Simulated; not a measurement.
# C₂H₂FGaO₂: a spread of methods and bases

Aim: run C₂H₂FGaO₂ under a spread of inputs, and see what each costs and gives.

Method: the settings change from run to run; program: unnamed code, Gaussian basis.

### Step 1. The molecule

The geometry comes from an earlier relaxation with PBE0-D4 in a triple-zeta def2 set; it is a stationary point, not always the lowest conformer.

8 atoms, charge 0, spin multiplicity 1.

Atoms are counted from 1 here; the program's logs count them from 0.

Bond lengths: O1–C2 1.324 Å, O1–H7 0.966 Å, C2–C3 1.375 Å, C2–O6 1.322 Å, C3–Ga4 1.865 Å, C3–H8 1.075 Å, Ga4–F5 1.723 Å, Ga4–O6 1.963 Å. Angles: C2–O1–H7 107.0°, O1–C2–C3 125.9°, O1–C2–O6 117.1°, C3–C2–O6 117.0°, C2–C3–Ga4 85.9°, C2–C3–H8 129.6°, Ga4–C3–H8 144.5°, C3–Ga4–F5 165.3°, C3–Ga4–O6 73.8°, F5–Ga4–O6 120.9°, C2–O6–Ga4 83.3°.

As a file:

```csv
atom,x (Å),y (Å),z (Å)
O1,-0.80716,0.41375,-1.73121
C2,-0.26643,0.15319,-0.55088
C3,0.37757,-1.00955,-0.19816
Ga4,0.62179,-0.20953,1.46846
F5,1.04939,0.14888,3.09896
O6,-0.35311,1.09570,0.37263
H7,-1.18367,1.30190,-1.67989
H8,0.56160,-1.89436,-0.77994
```

### Step 2. r2SCAN/x2c-TZVPPall

This run has coordinates scaled by 1.25.

File in.yaml:

```yaml
crystal:
  periodic: [false, false, false]
  atoms:
    - {symbol: O, position_ang: [-1.008950, 0.517193, -2.164006]}
    - {symbol: C, position_ang: [-0.333031, 0.191486, -0.688598]}
    - {symbol: C, position_ang: [0.471967, -1.261936, -0.247695]}
    - {symbol: Ga, position_ang: [0.777237, -0.261918, 1.835581]}
    - {symbol: F, position_ang: [1.311736, 0.186098, 3.873705]}
    - {symbol: O, position_ang: [-0.441390, 1.369626, 0.465791]}
    - {symbol: H, position_ang: [-1.479583, 1.627380, -2.099858]}
    - {symbol: H, position_ang: [0.702001, -2.367954, -0.974932]}
basis:
  gaussian: {orbitals: x2c-TZVPPall}
hamiltonian: {xc: {name: r2SCAN}}
output: {forces: true}
```

Run with:

```bash
$ dft run in.yaml --threads 4 --pin off --events-out ev --progress --plain --max-ram 10444MiB
```

Standard output, cut to the lines that bear on the results:

```text
Functional definition: r2SCAN
  name "r2SCAN"
  cite "Furness, Kaplan, Ning, Perdew & Sun, J. Phys. Chem. Lett. 11, 8208 (2020) doi:10.1021/acs.jpclett.0c02405"
  cite "Furness, Kaplan, Ning, Perdew & Sun, J. Phys. Chem. Lett. 11, 9248 (2020) doi:10.1021/acs.jpclett.0c03077"
  parent r2scan
[...]
1298 factors; their error is unknown
[...]
mean field -61809.25972597 eV, -2271.4483991084 hartree, gradient 6.5e-5 eV, S^2 0.000000; 1 other end points of the search recorded, 0 dependent functions left out
[...]
reference -61809.25973766 eV, -2271.4483995378 hartree; 35, 35 occupied and 196, 196 virtual orbitals, 1298 factors
Total energy: -61809.25973766 eV, -2271.4483995378 hartree
Relativity: scalar
Atom 0 at    -1.008950     0.517193    -2.164006 Å, force     0.215120     3.313481     4.691582 eV/Å
Atom 1 at    -0.333031     0.191486    -0.688598 Å, force     0.587017     0.353183     2.067138 eV/Å
Atom 2 at     0.471967    -1.261936    -0.247695 Å, force    -2.135210     3.313032    -1.839035 eV/Å
Atom 3 at     0.777237    -0.261918     1.835581 Å, force    -0.617084     0.965697    -0.521450 eV/Å
Atom 4 at     1.311736     0.186098     3.873705 Å, force    -0.936420    -0.868529    -3.673979 eV/Å
Atom 5 at    -0.441390     1.369626     0.465791 Å, force     1.276623    -5.746454    -3.552464 eV/Å
Atom 6 at    -1.479583     1.627380    -2.099858 Å, force     2.352673    -5.007728     0.349017 eV/Å
Atom 7 at     0.702001    -2.367954    -0.974932 Å, force    -0.742720     3.677318     2.479190 eV/Å
Dipole moment:    -0.006288    -0.345582    -0.444302 e Å
```

Wall time 4.9 s (4 threads of Arm Neoverse V2, shared host); peak memory 0.31 GiB.

Largest force 6.875 eV/Å, dipole 2.70 D.

### Step 3. SVWN5/def2-mTZVP

Options: multiplicity 3, coordinates scaled by 0.96, finite nuclei, the search for lower states set to full.

File in.yaml:

```yaml
crystal:
  periodic: [false, false, false]
  atoms:
    - {symbol: O, position_ang: [-0.774873, 0.397204, -1.661957]}
    - {symbol: C, position_ang: [-0.255768, 0.147061, -0.528844]}
    - {symbol: C, position_ang: [0.362471, -0.969167, -0.190230]}
    - {symbol: Ga, position_ang: [0.596918, -0.201153, 1.409726]}
    - {symbol: F, position_ang: [1.007413, 0.142923, 2.975005]}
    - {symbol: O, position_ang: [-0.338987, 1.051872, 0.357727]}
    - {symbol: H, position_ang: [-1.136320, 1.249828, -1.612691]}
    - {symbol: H, position_ang: [0.539137, -1.818589, -0.748747]}
basis:
  gaussian: {orbitals: def2-mTZVP, nuclear_model: gaussian}
magnetization: {spin_polarized: true, initial_magnetization: 2}
hamiltonian: {xc: {name: SVWN5}}
scf: {lower_state_search: full}
output: {forces: true}
```

Same command.

Standard output, cut to the lines that bear on the results:

```text
Functional definition: SVWN5
  name "SVWN5"
  cite "Dirac, Proc. Camb. Phil. Soc. 26, 376 (1930) doi:10.1017/S0305004100016108"
  cite "Slater, Phys. Rev. 81, 385 (1951) doi:10.1103/PhysRev.81.385"
  cite "Vosko, Wilk & Nusair, Can. J. Phys. 58, 1200 (1980) doi:10.1139/p80-159"
[...]
1278 factors; their error is unknown
[...]
mean field -61147.89203786 eV, -2247.1435848615 hartree, gradient 1.9e-5 eV, S^2 2.001694; 13 other end points of the search recorded, 0 dependent functions left out
[...]
reference -61147.89207262 eV, -2247.1435861388 hartree; 36, 34 occupied and 111, 113 virtual orbitals, 1278 factors
Total energy: -61147.89207262 eV, -2247.1435861388 hartree
Atom 0 at    -0.774873     0.397204    -1.661957 Å, force    -0.418221    -2.176772    -3.851131 eV/Å
Atom 1 at    -0.255768     0.147061    -0.528844 Å, force    -1.954848     2.550678    -2.279471 eV/Å
Atom 2 at     0.362471    -0.969167    -0.190230 Å, force     1.663731    -2.925504     1.007801 eV/Å
Atom 3 at     0.596918    -0.201153     1.409726 Å, force     1.016006    -0.370223     2.365312 eV/Å
Atom 4 at     1.007413     0.142923     2.975005 Å, force     0.652735     0.494302     2.423754 eV/Å
Atom 5 at    -0.338987     1.051872     0.357727 Å, force     0.009596     1.440966     1.806593 eV/Å
Atom 6 at    -1.136320     1.249828    -1.612691 Å, force    -1.327918     2.849215    -0.169024 eV/Å
Atom 7 at     0.539137    -1.818589    -0.748747 Å, force     0.358918    -1.862662    -1.303834 eV/Å
Dipole moment:    -0.208825    -0.128441    -0.738737 e Å
```

Run time: 7.5 s. Hardware: 4 threads of Arm Neoverse V2, shared host; peak memory 0.4 GiB.

Largest force 4.443 eV/Å, dipole 3.74 D, ⟨S²⟩ 2.002.

### Step 4. RPA/def2-SVP

Options: charge +1, multiplicity 2, atoms shaken by 0.15 Å, a point charge of 2.00 e beside it, high accuracy.

File in.yaml:

```yaml
crystal:
  periodic: [false, false, false]
  atoms:
    - {symbol: O, position_ang: [-0.999177, 0.442461, -1.641289]}
    - {symbol: C, position_ang: [-0.370722, 0.053600, -0.322949]}
    - {symbol: C, position_ang: [0.386141, -0.757557, -0.033728]}
    - {symbol: Ga, position_ang: [0.425827, -0.382949, 1.471616]}
    - {symbol: F, position_ang: [1.109479, -0.068709, 3.176065]}
    - {symbol: O, position_ang: [-0.497305, 1.389479, 0.419657]}
    - {symbol: H, position_ang: [-1.312944, 1.422781, -1.723519]}
    - {symbol: H, position_ang: [0.616653, -1.941425, -0.973608]}
basis:
  gaussian: {orbitals: def2-SVP, point_charges: [{charge: 2.00, position_ang: [5.521, -0.929, -0.522]}]}
total_charge: 1
magnetization: {spin_polarized: true, initial_magnetization: 1}
hamiltonian: {xc: {name: HSE06}}
correlation: {method: rpa}
accuracy: high
```

Launched as before.

Standard output, cut to the lines that bear on the results:

```text
Functional definition: HSE06
  name "HSE06"
  cite "Heyd, Scuseria & Ernzerhof, J. Chem. Phys. 118, 8207 (2003) doi:10.1063/1.1564060"
  cite "Krukau, Vydrov, Izmaylov & Scuseria, J. Chem. Phys. 125, 224106 (2006) doi:10.1063/1.2404663"
  cite "Heyd & Scuseria, J. Chem. Phys. 120, 7274 (2004) doi:10.1063/1.1668634"
  cite "Ernzerhof & Perdew, J. Chem. Phys. 109, 3313 (1998) doi:10.1063/1.476928"
  cite "Perdew, Burke & Ernzerhof, Phys. Rev. Lett. 77, 3865 (1996) doi:10.1103/PhysRevLett.77.3865"
  parent pbe
[...]
  # The whole range is PBE's own exchange, as in plane waves. The composition of these papers is wPBEh.
[...]
2424 factors; integrals over basis functions are off by at most 2.1e-8 eV
100 factors; integrals over basis functions are off by at most 1.4e-9 eV
[...]
mean field -61243.25774075 eV, -2250.6482098014 hartree, gradient 6.8e-8 eV, S^2 0.757751; 4 other end points of the search recorded, 0 dependent functions left out
14 core orbitals not correlated: weight in the atoms' cores, before any rotation towards them, 1.000 or more for the frozen orbitals, at most 0.000 for the correlated occupied ones
reference -61170.03688566 eV, -2247.9573930079 hartree; 21, 20 occupied and 77, 78 virtual orbitals, 2424 factors
Total energy: -61207.27909674 eV, -2249.3260190213 hartree
```

Wall time 18 s (4 threads of Arm Neoverse V2, shared host); peak memory 0.92 GiB.

⟨S²⟩ 0.758.

### Step 5. wB97M-V/STO-3G

Options: multiplicity 3, atoms shaken by 0.03 Å, the search for lower states set to full.

File in.yaml:

```yaml
crystal:
  periodic: [false, false, false]
  atoms:
    - {symbol: O, position_ang: [-0.784542, 0.422582, -1.744130]}
    - {symbol: C, position_ang: [-0.276652, 0.160727, -0.523464]}
    - {symbol: C, position_ang: [0.409259, -0.994633, -0.167848]}
    - {symbol: Ga, position_ang: [0.622188, -0.211374, 1.488206]}
    - {symbol: F, position_ang: [1.089292, 0.212847, 3.045931]}
    - {symbol: O, position_ang: [-0.330262, 1.082620, 0.321335]}
    - {symbol: H, position_ang: [-1.220506, 1.281174, -1.660152]}
    - {symbol: H, position_ang: [0.557698, -1.907338, -0.756096]}
basis:
  gaussian: {orbitals: STO-3G}
magnetization: {spin_polarized: true, initial_magnetization: 2}
hamiltonian: {xc: {name: wB97M-V}}
scf: {lower_state_search: full}
output: {forces: true}
```

Same command.

Standard output, cut to the lines that bear on the results:

```text
Functional definition: wB97M-V
  name "wB97M-V"
  cite "Mardirossian & Head-Gordon, J. Chem. Phys. 144, 214110 (2016) doi:10.1063/1.4952647"
  cite "Becke, J. Chem. Phys. 107, 8554 (1997) doi:10.1063/1.475007"
  cite "Vydrov & Van Voorhis, J. Chem. Phys. 133, 244103 (2010) doi:10.1063/1.3521275"
  # Of w^i u^j: cxij and so on, Table III.
[...]
  gx(w, u) = 1 - cx + cx01*u + cx10*w
  gss(w, u) = css00 + css04*u^4 + css10*w + css20*w^2 + css43*w^4*u^3
  gos(w, u) = cos00 + cos10*w + (cos20 + cos21*u)*w^2 + (cos60 + cos61*u)*w^6
[...]
      + integral(e_c_pw_mod_opposite_spin*gos(b97_w_opposite, b97_u_opposite)) + vv10(b, c)
577 factors; integrals over basis functions are off by at most 7.5e-5 eV
166 factors; integrals over basis functions are off by at most 6.0e-7 eV
[...]
mean field -60557.68979374 eV, -2225.4540524434 hartree, gradient 1.3e-5 eV, S^2 2.001683; 13 other end points of the search recorded, 0 dependent functions left out
[...]
reference -60557.68982055 eV, -2225.4540534287 hartree; 36, 34 occupied and 9, 11 virtual orbitals, 577 factors
Total energy: -60557.68982055 eV, -2225.4540534287 hartree
Atom 0 at    -0.784542     0.422582    -1.744130 Å, force     0.170140    -2.816479    -3.014260 eV/Å
Atom 1 at    -0.276652     0.160727    -0.523464 Å, force    -0.161577    -3.136998    -5.287319 eV/Å
Atom 2 at     0.409259    -0.994633    -0.167848 Å, force     1.167639     0.655834     4.074605 eV/Å
Atom 3 at     0.622188    -0.211374     1.488206 Å, force    -0.054095    -2.165049    -0.774315 eV/Å
Atom 4 at     1.089292     0.212847     3.045931 Å, force    -0.184345     0.107718    -1.421481 eV/Å
Atom 5 at    -0.330262     1.082620     0.321335 Å, force     0.323472     4.176591     5.706562 eV/Å
Atom 6 at    -1.220506     1.281174    -1.660152 Å, force    -1.259655     2.763048     0.468744 eV/Å
Atom 7 at     0.557698    -1.907338    -0.756096 Å, force    -0.001579     0.415334     0.247465 eV/Å
Dipole moment:    -0.103787     0.163790    -0.197689 e Å
```

It took 20 s on 4 threads of Arm Neoverse V2, shared host; peak memory 0.39 GiB.

Largest force 7.079 eV/Å, dipole 1.33 D, ⟨S²⟩ 2.002.

### Step 6. r2SCAN0/def2-mTZVPP

This run has D3(BJ) dispersion, high accuracy.

File in.yaml:

```yaml
crystal:
  periodic: [false, false, false]
  atoms:
    - {symbol: O, position_ang: [-0.807160, 0.413754, -1.731205]}
    - {symbol: C, position_ang: [-0.266425, 0.153189, -0.550879]}
    - {symbol: C, position_ang: [0.377573, -1.009549, -0.198156]}
    - {symbol: Ga, position_ang: [0.621790, -0.209534, 1.468465]}
    - {symbol: F, position_ang: [1.049388, 0.148878, 3.098964]}
    - {symbol: O, position_ang: [-0.353112, 1.095700, 0.372633]}
    - {symbol: H, position_ang: [-1.183666, 1.301904, -1.679887]}
    - {symbol: H, position_ang: [0.561601, -1.894363, -0.779945]}
basis:
  gaussian: {orbitals: def2-mTZVPP}
hamiltonian: {xc: {name: r2SCAN0}, dispersion: d3bj}
accuracy: high
output: {forces: true}
```

The command is unchanged.

Standard output, cut to the lines that bear on the results:

```text
Warning: the engine holds no damping parameters fitted to this dispersion correction and functional, so the run takes those fitted to r2scan0 beside the three-body term, which d3bj leaves out (hamiltonian.dispersion, under Limitations)
Functional definition: r2SCAN0
  name "r2SCAN0"
  cite "Bursch, Neugebauer, Ehlert & Grimme, J. Chem. Phys. 156, 134105 (2022) doi:10.1063/5.0086040"
  cite "Furness, Kaplan, Ning, Perdew & Sun, J. Phys. Chem. Lett. 11, 8208 (2020) doi:10.1021/acs.jpclett.0c02405"
  cite "Furness, Kaplan, Ning, Perdew & Sun, J. Phys. Chem. Lett. 11, 9248 (2020) doi:10.1021/acs.jpclett.0c03077"
  parent r2scan
[...]
3075 factors; integrals over basis functions are off by at most 1.9e-8 eV
[...]
mean field -61292.85518857 eV, -2252.4708823907 hartree, gradient 3.2e-8 eV, S^2 0.000000; 0 other end points of the search recorded, 0 dependent functions left out
[...]
reference -61292.85518922 eV, -2252.4708824144 hartree; 35, 35 occupied and 121, 121 virtual orbitals, 3075 factors
Total energy: -61292.90181041 eV, -2252.4725957115 hartree
Atom 0 at    -0.807160     0.413754    -1.731205 Å, force    -0.039565     0.193295     0.128996 eV/Å
Atom 1 at    -0.266425     0.153189    -0.550879 Å, force     0.032917    -0.064581     0.011956 eV/Å
Atom 2 at     0.377573    -1.009549    -0.198156 Å, force    -0.039867     0.052223    -0.046401 eV/Å
Atom 3 at     0.621790    -0.209534     1.468465 Å, force    -0.013688     0.079054     0.059719 eV/Å
Atom 4 at     1.049388     0.148878     3.098964 Å, force    -0.038994    -0.033349    -0.149501 eV/Å
Atom 5 at    -0.353112     1.095700     0.372633 Å, force     0.055112    -0.157994    -0.042260 eV/Å
Atom 6 at    -1.183666     1.301904    -1.679887 Å, force     0.081025    -0.200275    -0.022436 eV/Å
Atom 7 at     0.561601    -1.894363    -0.779945 Å, force    -0.036940     0.131627     0.059928 eV/Å
Dipole moment:    -0.031275    -0.056801    -0.157019 e Å
```

Wall time 13 s (4 threads of Arm Neoverse V2, shared host); peak memory 0.87 GiB.

Largest force 0.236 eV/Å, dipole 0.82 D.

[end of part 1 of 2]
